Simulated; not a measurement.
**C₂H₈BNO₂: one molecule under many settings**

How do the results and run time of C₂H₈BNO₂ respond when the settings are drawn wide?

Program: an electronic-structure code, Gaussian basis. Level of theory: the settings change from run to run. These are calculated values, not measurements.

## 1. The molecule

An earlier PBE0-D4 in a triple-zeta def2 set relaxation fixed the geometry.

SMILES `CN(C)B(O)O`, 14 atoms, charge 0, spin multiplicity 1.

Atoms are counted from 1 here; the program's logs count them from 0.

Bond lengths: C1–N2 1.436 Å, C1–H7 1.092 Å, C1–H8 1.098 Å, C1–H9 1.098 Å, N2–C3 1.442 Å, N2–B4 1.415 Å, C3–H10 1.088 Å, C3–H11 1.098 Å, C3–H12 1.098 Å, B4–O5 1.375 Å, B4–O6 1.379 Å, O5–H13 0.959 Å, O6–H14 0.957 Å. Angles: N2–C1–H7 112.0°, N2–C1–H8 111.5°, N2–C1–H9 111.4°, H7–C1–H8 107.2°, H7–C1–H9 107.1°, H8–C1–H9 107.4°, C1–N2–C3 113.4°, C1–N2–B4 124.9°, C3–N2–B4 121.7°, N2–C3–H10 110.0°, N2–C3–H11 111.1°, N2–C3–H12 111.1°, H10–C3–H11 108.5°, H10–C3–H12 108.5°, H11–C3–H12 107.5°, N2–B4–O5 118.7°, N2–B4–O6 124.6°, O5–B4–O6 116.7° and more.

Coordinates:

```mol
C2H8BNO2
  3D, bonds by distance, orders not assigned

 14 13  0  0  0  0  0  0  0  0999 V2000
   -0.8037   -0.9892    0.8424 C   0  0
    0.0950   -0.1560    0.0949 N   0  0
    1.4676   -0.5936    0.1591 C   0  0
   -0.2871    0.9872   -0.6457 B   0  0
    0.6829    1.6941   -1.3163 O   0  0
   -1.5798    1.4573   -0.7493 O   0  0
   -1.8349   -0.6361    0.7811 H   0  0
   -0.7928   -2.0237    0.4740 H   0  0
   -0.5338   -1.0168    1.9064 H   0  0
    2.0991    0.0741   -0.4227 H   0  0
    1.8312   -0.6029    1.1949 H   0  0
    1.5772   -1.6112   -0.2382 H   0  0
    0.3000    2.4424   -1.7778 H   0  0
   -2.2336    0.9454   -0.2740 H   0  0
  1  2  8  0
  2  3  8  0
  2  4  8  0
  4  5  8  0
  4  6  8  0
  1  7  8  0
  1  8  8  0
  1  9  8  0
  3 10  8  0
  3 11  8  0
  3 12  8  0
  5 13  8  0
  6 14  8  0
M  END
```

## 2. BLYP/def2-SVP

This run has charge -1, multiplicity 2, relativity set to scalar, the search for lower states set to full.

in.yaml

```yaml
crystal:
  periodic: [false, false, false]
  atoms:
    - {symbol: C, position_ang: [-0.803744, -0.989228, 0.842392]}
    - {symbol: N, position_ang: [0.094987, -0.156040, 0.094878]}
    - {symbol: C, position_ang: [1.467613, -0.593646, 0.159093]}
    - {symbol: B, position_ang: [-0.287070, 0.987248, -0.645677]}
    - {symbol: O, position_ang: [0.682895, 1.694085, -1.316270]}
    - {symbol: O, position_ang: [-1.579808, 1.457266, -0.749326]}
    - {symbol: H, position_ang: [-1.834920, -0.636060, 0.781050]}
    - {symbol: H, position_ang: [-0.792837, -2.023696, 0.473963]}
    - {symbol: H, position_ang: [-0.533783, -1.016823, 1.906450]}
    - {symbol: H, position_ang: [2.099088, 0.074100, -0.422702]}
    - {symbol: H, position_ang: [1.831209, -0.602945, 1.194886]}
    - {symbol: H, position_ang: [1.577176, -1.611180, -0.238243]}
    - {symbol: H, position_ang: [0.299972, 2.442400, -1.777832]}
    - {symbol: H, position_ang: [-2.233579, 0.945419, -0.273960]}
basis:
  gaussian: {orbitals: def2-SVP}
total_charge: -1
magnetization: {spin_polarized: true, initial_magnetization: 1}
hamiltonian: {xc: {name: BLYP}, pseudopotentials: {relativity: scalar}}
scf: {lower_state_search: full}
output: {forces: true}
```

Launch:

```console
> dft run in.yaml --threads 4 --pin off --events-out ev --progress --plain --max-ram 11315MiB
```

The program printed:

```text
Functional definition: BLYP
  name "BLYP"
  cite "Becke, Phys. Rev. A 38, 3098 (1988) doi:10.1103/PhysRevA.38.3098"
  cite "Lee, Yang & Parr, Phys. Rev. B 37, 785 (1988) doi:10.1103/PhysRevB.37.785"
  parameter beta = 0.0042
  parameter a = 0.04918
  parameter b = 0.132
  parameter c = 0.2533
  parameter d = 0.349
  exchange = b88_x(beta = beta)
  correlation = lyp_c(a = a, b = b, c = c, d = d)
1392 factors; their error is unknown
mean field evaluation 1: about -8451.5988 eV, gradient 4.6e1 eV
mean field evaluation 2: about -8435.8845 eV, gradient 7.5e1 eV
mean field evaluation 4: about -8460.2589 eV, gradient 9.3e0 eV
mean field evaluation 8: about -8460.7649 eV, gradient 1.8e-1 eV
mean field evaluation 16: about -8460.7093 eV, gradient 3.7e-4 eV
mean field evaluation 32: about -8460.5703 eV, gradient 1.5e0 eV
mean field -8460.70933629 eV, -310.9253332341 hartree, gradient 3.3e-5 eV, S^2 0.750511; 4 other end points of the search recorded, 0 dependent functions left out
the calculation of the forces begins
reference -8460.70972964 eV, -310.9253476892 hartree; 25, 24 occupied and 99, 100 virtual orbitals, 1392 factors
Total energy: -8460.70972964 eV, -310.9253476892 hartree
Relativity: scalar
Atom 0 at    -0.803744    -0.989228     0.842392 Å, force     0.302068    -0.020562    -0.038675 eV/Å
Atom 1 at     0.094987    -0.156040     0.094878 Å, force     0.229845    -0.252650     0.138885 eV/Å
Atom 2 at     1.467613    -0.593646     0.159093 Å, force    -0.256906     0.244846    -0.126962 eV/Å
Atom 3 at    -0.287070     0.987248    -0.645677 Å, force    -0.830780     0.294615    -0.060250 eV/Å
Atom 4 at     0.682895     1.694085    -1.316270 Å, force     1.743311    -0.677410     0.171451 eV/Å
Atom 5 at    -1.579808     1.457266    -0.749326 Å, force     1.282195     1.625155    -1.372203 eV/Å
Atom 6 at    -1.834920    -0.636060     0.781050 Å, force    -1.189373     0.471019    -0.120119 eV/Å
Atom 7 at    -0.792837    -2.023696     0.473963 Å, force     0.055893    -0.902895    -0.312363 eV/Å
Atom 8 at    -0.533783    -1.016823     1.906450 Å, force     0.279603    -0.041205     0.916698 eV/Å
Atom 9 at     2.099088     0.074100    -0.422702 Å, force     0.510536     0.520145    -0.456806 eV/Å
Atom 10 at     1.831209    -0.602945     1.194886 Å, force     0.292454    -0.090130     0.810911 eV/Å
Atom 11 at     1.577176    -1.611180    -0.238243 Å, force     0.106127    -0.827041    -0.236324 eV/Å
Atom 12 at     0.299972     2.442400    -1.777832 Å, force    -0.744905     1.131015    -0.668332 eV/Å
Atom 13 at    -2.233579     0.945419    -0.273960 Å, force    -1.780068    -1.474903     1.354090 eV/Å
Dipole moment:     0.214998     0.132689    -0.132011 e Å
```

Run time: 3.7 s. Hardware: 4 threads of Arm Neoverse V2, shared host.

Largest force 2.679 eV/Å, ⟨S²⟩ 0.751.

## 3. wB97X-V/cc-pVTZ

Set apart from the defaults: coordinates scaled by 1.25, finite nuclei.

in.yaml

```yaml
crystal:
  periodic: [false, false, false]
  atoms:
    - {symbol: C, position_ang: [-1.004680, -1.236535, 1.052990]}
    - {symbol: N, position_ang: [0.118734, -0.195050, 0.118598]}
    - {symbol: C, position_ang: [1.834516, -0.742057, 0.198867]}
    - {symbol: B, position_ang: [-0.358837, 1.234060, -0.807097]}
    - {symbol: O, position_ang: [0.853619, 2.117606, -1.645338]}
    - {symbol: O, position_ang: [-1.974760, 1.821582, -0.936657]}
    - {symbol: H, position_ang: [-2.293650, -0.795075, 0.976313]}
    - {symbol: H, position_ang: [-0.991046, -2.529620, 0.592454]}
    - {symbol: H, position_ang: [-0.667229, -1.271028, 2.383063]}
    - {symbol: H, position_ang: [2.623860, 0.092625, -0.528378]}
    - {symbol: H, position_ang: [2.289011, -0.753681, 1.493607]}
    - {symbol: H, position_ang: [1.971470, -2.013975, -0.297804]}
    - {symbol: H, position_ang: [0.374965, 3.053000, -2.222290]}
    - {symbol: H, position_ang: [-2.791973, 1.181774, -0.342450]}
basis:
  gaussian: {orbitals: cc-pVTZ, nuclear_model: gaussian}
hamiltonian: {xc: {name: wB97X-V}}
output: {forces: true}
```

The command is unchanged.

The program printed:

```text
Functional definition: wB97X-V
  name "wB97X-V"
  cite "Mardirossian & Head-Gordon, Phys. Chem. Chem. Phys. 16, 9904 (2014) doi:10.1039/C3CP54374A"
  cite "Becke, J. Chem. Phys. 107, 8554 (1997) doi:10.1063/1.475007"
  cite "Vydrov & Van Voorhis, J. Chem. Phys. 133, 244103 (2010) doi:10.1063/1.3521275"
  parameter omega = 0.3/bohr
  parameter cx = 0.167
  parameter cx1 = 0.603
  parameter cx2 = 1.194
  parameter css0 = 0.556
  parameter css1 = -0.257
  parameter cos0 = 1.219
  parameter cos1 = -1.850
  parameter b = 6.0
  parameter c = 0.01
  exchange = spin_sum(e_x_unif_sr(omega)*poly(b97_u_x, 1 - cx, cx1, cx2)) + cx*exact_x_sr(omega) + exact_x_lr(omega)
  correlation = spin_sum(e_c_pw_same_spin*poly(b97_u_same, css0, css1))
      + integral(e_c_pw_opposite_spin*poly(b97_u_opposite, cos0, cos1)) + vv10(b, c)
1529 factors; their error is unknown
366 factors; integrals over basis functions are off by at most 1.6e-5 eV
mean field evaluation 1: about -8447.4699 eV, gradient 6.3e1 eV
mean field evaluation 2: about -8443.2754 eV, gradient 8.3e1 eV
mean field evaluation 4: about -8455.2128 eV, gradient 2.8e0 eV
mean field evaluation 8: about -8455.2354 eV, gradient 1.1e-1 eV
mean field evaluation 16: about -8455.2086 eV, gradient 1.3e-3 eV
mean field -8455.20857804 eV, -310.7231840969 hartree, gradient 7.8e-5 eV, S^2 0.000000; 0 other end points of the search recorded, 0 dependent functions left out
the calculation of the forces begins
reference -8455.20857556 eV, -310.7231840056 hartree; 24, 24 occupied and 268, 268 virtual orbitals, 1529 factors
Total energy: -8455.20857556 eV, -310.7231840056 hartree
Atom 0 at    -1.004680    -1.236535     1.052990 Å, force    -0.333302    -0.351724     0.309837 eV/Å
Atom 1 at     0.118734    -0.195050     0.118598 Å, force    -0.030538     0.645147    -0.455170 eV/Å
Atom 2 at     1.834516    -0.742057     0.198867 Å, force     0.467956    -0.116276    -0.002353 eV/Å
Atom 3 at    -0.358837     1.234060    -0.807097 Å, force    -0.051927    -0.143479     0.109521 eV/Å
Atom 4 at     0.853619     2.117606    -1.645338 Å, force    -6.020154     1.159853     0.240680 eV/Å
Atom 5 at    -1.974760     1.821582    -0.936657 Å, force     1.481620    -4.544138     2.939262 eV/Å
Atom 6 at    -2.293650    -0.795075     0.976313 Å, force     4.551149    -1.291790     0.082838 eV/Å
Atom 7 at    -0.991046    -2.529620     0.592454 Å, force     0.138930     4.536104     1.379065 eV/Å
Atom 8 at    -0.667229    -1.271028     2.383063 Å, force    -0.948179     0.307672    -4.637308 eV/Å
Atom 9 at     2.623860     0.092625    -0.528378 Å, force    -3.044878    -2.739134     2.467259 eV/Å
Atom 10 at     2.289011    -0.753681     1.493607 Å, force    -1.812766     0.140290    -4.372842 eV/Å
Atom 11 at     1.971470    -2.013975    -0.297804 Å, force    -0.745163     4.376330     1.649025 eV/Å
Atom 12 at     0.374965     3.053000    -2.222290 Å, force     1.825622    -4.763587     3.046137 eV/Å
Atom 13 at    -2.791973     1.181774    -0.342450 Å, force     4.521629     2.784733    -2.755952 eV/Å
Dipole moment:    -0.141458    -0.360519     0.278427 e Å
```

It took 9 s on 4 threads of Arm Neoverse V2, shared host; peak memory 1.1 GiB.

Largest force 6.136 eV/Å, dipole 2.29 D.

## 4. BHLYP/6-31G*

Options: the search for lower states set to off.

in.yaml

```yaml
crystal:
  periodic: [false, false, false]
  atoms:
    - {symbol: C, position_ang: [-0.803744, -0.989228, 0.842392]}
    - {symbol: N, position_ang: [0.094987, -0.156040, 0.094878]}
    - {symbol: C, position_ang: [1.467613, -0.593646, 0.159093]}
    - {symbol: B, position_ang: [-0.287070, 0.987248, -0.645677]}
    - {symbol: O, position_ang: [0.682895, 1.694085, -1.316270]}
    - {symbol: O, position_ang: [-1.579808, 1.457266, -0.749326]}
    - {symbol: H, position_ang: [-1.834920, -0.636060, 0.781050]}
    - {symbol: H, position_ang: [-0.792837, -2.023696, 0.473963]}
    - {symbol: H, position_ang: [-0.533783, -1.016823, 1.906450]}
    - {symbol: H, position_ang: [2.099088, 0.074100, -0.422702]}
    - {symbol: H, position_ang: [1.831209, -0.602945, 1.194886]}
    - {symbol: H, position_ang: [1.577176, -1.611180, -0.238243]}
    - {symbol: H, position_ang: [0.299972, 2.442400, -1.777832]}
    - {symbol: H, position_ang: [-2.233579, 0.945419, -0.273960]}
basis:
  gaussian: {orbitals: "6-31G*"}
hamiltonian: {xc: {name: BHLYP}}
scf: {lower_state_search: off}
```

Launched as before.

The program printed:

```text
Functional definition: BHLYP
  name "BHLYP"
  cite "Becke, J. Chem. Phys. 98, 1372 (1993) doi:10.1063/1.464304"
  cite "Becke, Phys. Rev. A 38, 3098 (1988) doi:10.1103/PhysRevA.38.3098"
  cite "Lee, Yang & Parr, Phys. Rev. B 37, 785 (1988) doi:10.1103/PhysRevB.37.785"
  parameter a = 0.5
  exchange = (1 - a)*b88_x + a*exact_x
  correlation = lyp_c
these checks for a lower state are left out or cut short: stability, starts, cluster_reference, orbital_swaps, neighbouring_geometries, increment
1372 factors; their error is unknown
mean field evaluation 1: about -8456.9582 eV, gradient 6.0e1 eV
mean field evaluation 2: about -8458.0156 eV, gradient 5.7e1 eV
mean field evaluation 4: about -8463.6616 eV, gradient 1.4e0 eV
mean field evaluation 8: about -8463.6772 eV, gradient 3.2e-1 eV
mean field evaluation 16: about -8463.6774 eV, gradient 1.1e-5 eV
mean field -8463.67735678 eV, -311.0344059750 hartree, gradient 5.5e-6 eV, S^2 0.000000; 0 other end points of the search recorded, 0 dependent functions left out
reference -8463.67749872 eV, -311.0344111911 hartree; 24, 24 occupied and 82, 82 virtual orbitals, 1372 factors
Total energy: -8463.67749872 eV, -311.0344111911 hartree
Checks for a lower state left out: stability, starts, cluster_reference, orbital_swaps, neighbouring_geometries, increment
```

Run time: 0.6 s. Hardware: 4 threads of Arm Neoverse V2, shared host.

## 5. B97M-V/def2-TZVP

This run has coordinates scaled by 1.25.

in.yaml

```yaml
crystal:
  periodic: [false, false, false]
  atoms:
    - {symbol: C, position_ang: [-1.004680, -1.236535, 1.052990]}
    - {symbol: N, position_ang: [0.118734, -0.195050, 0.118598]}
    - {symbol: C, position_ang: [1.834516, -0.742057, 0.198867]}
    - {symbol: B, position_ang: [-0.358837, 1.234060, -0.807097]}
    - {symbol: O, position_ang: [0.853619, 2.117606, -1.645338]}
    - {symbol: O, position_ang: [-1.974760, 1.821582, -0.936657]}
    - {symbol: H, position_ang: [-2.293650, -0.795075, 0.976313]}
    - {symbol: H, position_ang: [-0.991046, -2.529620, 0.592454]}
    - {symbol: H, position_ang: [-0.667229, -1.271028, 2.383063]}
    - {symbol: H, position_ang: [2.623860, 0.092625, -0.528378]}
    - {symbol: H, position_ang: [2.289011, -0.753681, 1.493607]}
    - {symbol: H, position_ang: [1.971470, -2.013975, -0.297804]}
    - {symbol: H, position_ang: [0.374965, 3.053000, -2.222290]}
    - {symbol: H, position_ang: [-2.791973, 1.181774, -0.342450]}
basis:
  gaussian: {orbitals: def2-TZVP}
hamiltonian: {xc: {name: B97M-V}}
```

The command is unchanged.

The program printed:

```text
Functional definition: B97M-V
  name "B97M-V"
  cite "Mardirossian & Head-Gordon, J. Chem. Phys. 142, 074111 (2015) doi:10.1063/1.4907719"
  cite "Becke, J. Chem. Phys. 107, 8554 (1997) doi:10.1063/1.475007"
  cite "Vydrov & Van Voorhis, J. Chem. Phys. 133, 244103 (2010) doi:10.1063/1.3521275"
  # Of w^i u^j: cxij and so on, Table III.
  parameter cx00 = 1.000
  parameter cx01 = 1.308
  parameter cx02 = 1.901
  parameter cx10 = 0.416
  parameter cx11 = 3.070
  parameter css00 = 1.000
  parameter css02 = -1.855
  parameter css10 = -5.668
  parameter css32 = -20.497
  parameter css42 = -20.364
  parameter cos00 = 1.000
  parameter cos01 = 1.573
  parameter cos03 = -6.298
  parameter cos10 = 2.535
  parameter cos32 = -6.427
  parameter b = 6.0
  parameter c = 0.01
  gx(w, u) = cx00 + cx01*u + cx02*u^2 + (cx10 + cx11*u)*w
  gss(w, u) = css00 + css02*u^2 + css10*w + (css32*w^3 + css42*w^4)*u^2
  gos(w, u) = cos00 + cos01*u + cos03*u^3 + cos10*w + cos32*w^3*u^2
  exchange = spin_sum(e_x_unif_s*gx(b97_w, b97_u_x))
  correlation = spin_sum(e_c_pw_mod_same_spin*gss(b97_w, b97_u_same))
      + integral(e_c_pw_mod_opposite_spin*gos(b97_w_opposite, b97_u_opposite)) + vv10(b, c)
1338 factors; their error is unknown
mean field evaluation 1: about -8442.7024 eV, gradient 8.4e1 eV
mean field evaluation 2: about -8343.8273 eV, gradient 2.0e2 eV
mean field evaluation 4: about -8455.7417 eV, gradient 2.3e1 eV
mean field evaluation 8: about -8456.8426 eV, gradient 6.9e-1 eV
mean field evaluation 16: about -8456.8175 eV, gradient 7.2e-3 eV
mean field -8456.81747048 eV, -310.7823098034 hartree, gradient 3.1e-5 eV, S^2 0.000000; 0 other end points of the search recorded, 0 dependent functions left out
reference -8456.81754576 eV, -310.7823125700 hartree; 24, 24 occupied and 210, 210 virtual orbitals, 1338 factors
Total energy: -8456.81754576 eV, -310.7823125700 hartree
```

Wall time 7.5 s (4 threads of Arm Neoverse V2, shared host).

## 6. rPW86-PBE/pcseg-2

Set apart from the defaults: charge +1, multiplicity 2, restricted open-shell orbitals, the search for lower states set to off.

in.yaml

```yaml
crystal:
  periodic: [false, false, false]
  atoms:
    - {symbol: C, position_ang: [-0.803744, -0.989228, 0.842392]}
    - {symbol: N, position_ang: [0.094987, -0.156040, 0.094878]}
    - {symbol: C, position_ang: [1.467613, -0.593646, 0.159093]}
    - {symbol: B, position_ang: [-0.287070, 0.987248, -0.645677]}
    - {symbol: O, position_ang: [0.682895, 1.694085, -1.316270]}
    - {symbol: O, position_ang: [-1.579808, 1.457266, -0.749326]}
    - {symbol: H, position_ang: [-1.834920, -0.636060, 0.781050]}
    - {symbol: H, position_ang: [-0.792837, -2.023696, 0.473963]}
    - {symbol: H, position_ang: [-0.533783, -1.016823, 1.906450]}
    - {symbol: H, position_ang: [2.099088, 0.074100, -0.422702]}
    - {symbol: H, position_ang: [1.831209, -0.602945, 1.194886]}
    - {symbol: H, position_ang: [1.577176, -1.611180, -0.238243]}
    - {symbol: H, position_ang: [0.299972, 2.442400, -1.777832]}
    - {symbol: H, position_ang: [-2.233579, 0.945419, -0.273960]}
basis:
  gaussian: {orbitals: pcseg-2}
total_charge: 1
magnetization: {spin_polarized: false, initial_magnetization: 1}
hamiltonian: {xc: {name: rPW86-PBE}}
scf: {lower_state_search: off}
```

The command is unchanged.

The program printed:

```text
Functional definition: rPW86-PBE
  name "rPW86-PBE"
  cite "Murray, Lee & Langreth, J. Chem. Theory Comput. 5, 2754 (2009) doi:10.1021/ct900365q"
  cite "Perdew, Burke & Ernzerhof, Phys. Rev. Lett. 77, 3865 (1996) doi:10.1103/PhysRevLett.77.3865"
  parent pbe
  exchange = rpw86_x
  correlation = pbe_c
these checks for a lower state are left out or cut short: stability, starts, cluster_reference, orbital_swaps, neighbouring_geometries, increment
1374 factors; their error is unknown
mean field evaluation 1: about -8452.3448 eV, gradient 1.3e2 eV
mean field evaluation 2: about -8384.2672 eV, gradient 2.1e2 eV
mean field evaluation 4: about -8480.2166 eV, gradient 1.9e1 eV
mean field evaluation 8: about -8481.0640 eV, gradient 7.0e-1 eV
mean field evaluation 16: about -8480.9805 eV, gradient 2.9e-3 eV
mean field -8480.98047335 eV, -311.6702837806 hartree, gradient 2.6e-6 eV, S^2 0.750000; 0 other end points of the search recorded, 0 dependent functions left out
reference -8480.98059278 eV, -311.6702881696 hartree; 24, 23 occupied and 268, 269 virtual orbitals, 1374 factors
Total energy: -8480.98059278 eV, -311.6702881696 hartree
Checks for a lower state left out: stability, starts, cluster_reference, orbital_swaps, neighbouring_geometries, increment
```

Run time: 6 s. Hardware: 4 threads of Arm Neoverse V2, shared host.

## 7. PBE0-DH/cc-pVTZ-DK

Changes to in.yaml since step 6:

```diff
@@ -18,6 +18,4 @@
 basis:
-  gaussian: {orbitals: pcseg-2}
-total_charge: 1
-magnetization: {spin_polarized: false, initial_magnetization: 1}
-hamiltonian: {xc: {name: rPW86-PBE}}
-scf: {lower_state_search: off}
+  gaussian: {orbitals: cc-pVTZ-DK}
+hamiltonian: {xc: {name: PBE0-DH}}
+output: {forces: true}
```

Same command.

The program printed:

```text
Functional definition: PBE0-DH
  name "PBE0-DH"
  cite "Brémond & Adamo, J. Chem. Phys. 135, 024106 (2011) doi:10.1063/1.3604569"
  cite "Perdew, Burke & Ernzerhof, Phys. Rev. Lett. 77, 3865 (1996) doi:10.1103/PhysRevLett.77.3865"
  parameter a = 1/2
  parameter c = 1/8
  exchange = (1 - a)*pbe_x + a*exact_x
  correlation = (1 - c)*pbe_c + c*(mp2_os + mp2_ss)
1697 factors; integrals over basis functions are off by at most 1.1e-3 eV
mean field evaluation 1: about -8454.3301 eV, gradient 6.6e1 eV
mean field evaluation 2: about -8454.4891 eV, gradient 6.6e1 eV
mean field evaluation 4: about -8462.2754 eV, gradient 4.3e0 eV
mean field evaluation 8: about -8462.3149 eV, gradient 3.6e-1 eV
mean field evaluation 16: about -8462.3152 eV, gradient 1.2e-4 eV
mean field -8462.31515691 eV, -310.9843460532 hartree, gradient 8.9e-6 eV, S^2 0.000000; 0 other end points of the search recorded, 0 dependent functions left out
6 core orbitals not correlated: weight in the atoms' cores, before any rotation towards them, 1.000 or more for the frozen orbitals, at most 0.000 for the correlated occupied ones
reference -8462.31517750 eV, -310.9843468098 hartree; 18, 18 occupied and 268, 268 virtual orbitals, 1697 factors
second order -37.61896074 eV of doubles, -0.00000000 eV of singles
the calculation of the forces begins
Total energy: -8467.01754759 eV, -311.1571557234 hartree
Relativity: scalar
Atom 0 at    -0.803744    -0.989228     0.842392 Å, force    -0.015630    -0.035530     0.027396 eV/Å
Atom 1 at     0.094987    -0.156040     0.094878 Å, force     0.009944    -0.008018     0.002600 eV/Å
Atom 2 at     1.467613    -0.593646     0.159093 Å, force     0.020174    -0.019890     0.009866 eV/Å
Atom 3 at    -0.287070     0.987248    -0.645677 Å, force    -0.044412     0.065034    -0.036195 eV/Å
Atom 4 at     0.682895     1.694085    -1.316270 Å, force    -0.218422     0.119998    -0.046997 eV/Å
Atom 5 at    -1.579808     1.457266    -0.749326 Å, force    -0.028767    -0.215206     0.155992 eV/Å
Atom 6 at    -1.834920    -0.636060     0.781050 Å, force     0.147077    -0.042638     0.003111 eV/Å
Atom 7 at    -0.792837    -2.023696     0.473963 Å, force     0.004689     0.156303     0.049335 eV/Å
Atom 8 at    -0.533783    -1.016823     1.906450 Å, force    -0.033004     0.008891    -0.159667 eV/Å
Atom 9 at     2.099088     0.074100    -0.422702 Å, force    -0.094466    -0.084107     0.075945 eV/Å
Atom 10 at     1.831209    -0.602945     1.194886 Å, force    -0.058345     0.004299    -0.146458 eV/Å
Atom 11 at     1.577176    -1.611180    -0.238243 Å, force    -0.023191     0.146444     0.055701 eV/Å
Atom 12 at     0.299972     2.442400    -1.777832 Å, force     0.095883    -0.246833     0.157778 eV/Å
Atom 13 at    -2.233579     0.945419    -0.273960 Å, force     0.238471     0.151253    -0.148405 eV/Å
Dipole moment:    -0.207365    -0.220139     0.191199 e Å
```

Run time: 16 s. Hardware: 4 threads of Arm Neoverse V2, shared host; peak memory 1 GiB.

Largest force 0.319 eV/Å, dipole 1.72 D.

(Continued in part 2 of 2.)
